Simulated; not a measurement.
# The first electron to leave Ti⁸⁺

Aim: remove one electron from each of the outer sub-shells of Ti⁸⁺ ([Ne] 3s2 3p2) in turn, let the ion relax, and find the cheapest removal. The parent's configuration is the lowest that an earlier search found at this level.

The numbers are computed with a radial shooting solver on a logarithmic mesh, Libxc functionals (non-relativistic Kohn-Sham, PBE, spin-polarised, spherical densities, point nucleus; open shells are filled with parallel spins first), except any that are marked as measured or tabulated.

5 further runs of the same task are left out: 5 set aside as unsound or not needed.

### Step 1. The atom as given

```
element       : titanium (Z = 22)
charge        : +8
electrons     : 14
configuration : [Ne] 3s2 3p2
```

Outer shells as boxes (Hund's rule):

Ti⁸⁺
```
[Ne] core
3s [↑↓]
3p [↑ ][↑ ][  ]
```

In the logs a row gives level, spin channel, occupation and eigenvalue; Etot, Ekin, Encl (electron-nucleus), Eh (Hartree) and Exc are energies, all in hartree; err is the last residual, it the number of iterations.

### Step 2. The parent, Ti⁸⁺

The parent was computed earlier with the same settings: E = -826.319531 hartree. Its outer levels (eV):

```
  level  occupation  energy (eV)
  2s up           1      -699.92
2s down           1      -699.03
  2p up           3      -613.74
2p down           3      -612.49
  3s up           1      -205.41
3s down           1      -200.02
  3p up           2      -180.57
3p down           0      -175.32
```

### Step 3. Remove 3p: [Ne] 3s2 3p1

The run's settings:

```text
Z 22
configuration [Ne] 3s2 3p1
relativity non-relativistic
functional pbe,pbe
spin polarised
nucleus point
```

What it wrote:

```text
1s      1   1.0000        -185.52603755
2s      1   1.0000         -26.89808674
2p      1   3.0000         -23.74445571
3s      1   1.0000          -8.41525745
3p      1   1.0000          -7.49970479
1s      2   1.0000        -185.50650737
2s      2   1.0000         -26.87957776
2p      2   3.0000         -23.71909358
3s      2   1.0000          -8.29893804
3p      2   0.0000          -7.38646472
Etot -819.2525329973927
Ekin 818.7714581642267
Encl -1840.472526882475
Eh 238.35132798177125
Exc -35.90279226091562
err 3.3401122221243114e-09
it 13
```

E − E(parent) = 192.30 eV.

### Step 4. Remove 3s: [Ne] 3s1 3p2

The run's settings:

```text
Z 22
configuration [Ne] 3s1 3p2
relativity non-relativistic
functional pbe,pbe
spin polarised
nucleus point
```

What it wrote:

```text
1s      1   1.0000        -185.51280849
2s      1   1.0000         -26.90485961
2p      1   3.0000         -23.75014052
3s      1   1.0000          -8.49907867
3p      1   2.0000          -7.58046916
1s      2   1.0000        -185.45304930
2s      2   1.0000         -26.83825936
2p      2   3.0000         -23.67225396
3s      2   0.0000          -8.09175535
3p      2   0.0000          -7.17934990
Etot -818.5716485301483
Ekin 818.1153039668079
Encl -1839.115846070081
Eh 238.54956113633133
Exc -36.12066756320651
err 3.3761000861035526e-09
it 13
```

E − E(parent) = 210.83 eV.

### Step 5. Remove 2p: [He] 2s2 2p5 3s2 3p2

The run's settings:

```text
Z 22
configuration [He] 2s2 2p5 3s2 3p2
relativity non-relativistic
functional pbe,pbe
spin polarised
nucleus point
```

What it wrote:

```text
1s      1   1.0000        -187.76099392
2s      1   1.0000         -28.24870242
2p      1   3.0000         -25.27311871
3s      1   1.0000          -8.76334850
3p      1   2.0000          -7.85857390
1s      2   1.0000        -187.60168765
2s      2   1.0000         -28.01148582
2p      2   2.0000         -24.98434617
3s      2   1.0000          -8.52826237
3p      2   0.0000          -7.62491309
Etot -802.5785979037381
Ekin 802.1196735830015
Encl -1792.486274666755
Eh 222.2074286122807
Exc -34.41942543226529
err 1.4725936535666397e-09
it 13
```

E − E(parent) = 646.02 eV.

### Step 6. Remove 2s: [He] 2s1 2p6 3s2 3p2

The run's settings:

```text
Z 22
configuration [He] 2s1 2p6 3s2 3p2
relativity non-relativistic
functional pbe,pbe
spin polarised
nucleus point
```

What it wrote:

```text
1s      1   1.0000        -187.39883506
2s      1   1.0000         -28.12968667
2p      1   3.0000         -25.07588421
3s      1   1.0000          -8.74881630
3p      1   2.0000          -7.83581680
1s      2   1.0000        -187.23629464
2s      2   0.0000         -27.86270222
2p      2   3.0000         -24.82182063
3s      2   1.0000          -8.51363367
3p      2   0.0000          -7.61048390
Etot -799.544999391722
Ekin 799.0876072848286
Encl -1788.379324089275
Eh 224.24102785124137
Exc -34.49431043851676
err 1.7144362718939399e-09
it 13
```

E − E(parent) = 728.57 eV.

### Step 7. All runs together

```
     case   final configuration  Δ-SCF (eV)  −ε of the level emptied (eV)
remove 3p          [Ne] 3s2 3p1      192.30                        180.57
remove 3s          [Ne] 3s1 3p2      210.83                        200.02
remove 2p  [He] 2s2 2p5 3s2 3p2      646.02                        612.49
remove 2s  [He] 2s1 2p6 3s2 3p2      728.57                        699.03
```

What this shows: Removal from 3p costs least (192.30 eV), ahead of 3s (210.83 eV). 3p is also the highest occupied level of the parent. NIST lists 192.1 eV (semi-empirical), between the same two configurations. Open shells are spherical and high-spin; term and fine-structure splittings are not resolved.

Time and hardware: 5 timed runs behind this took 0.09 s of wall time each, on one thread (processor not recorded).
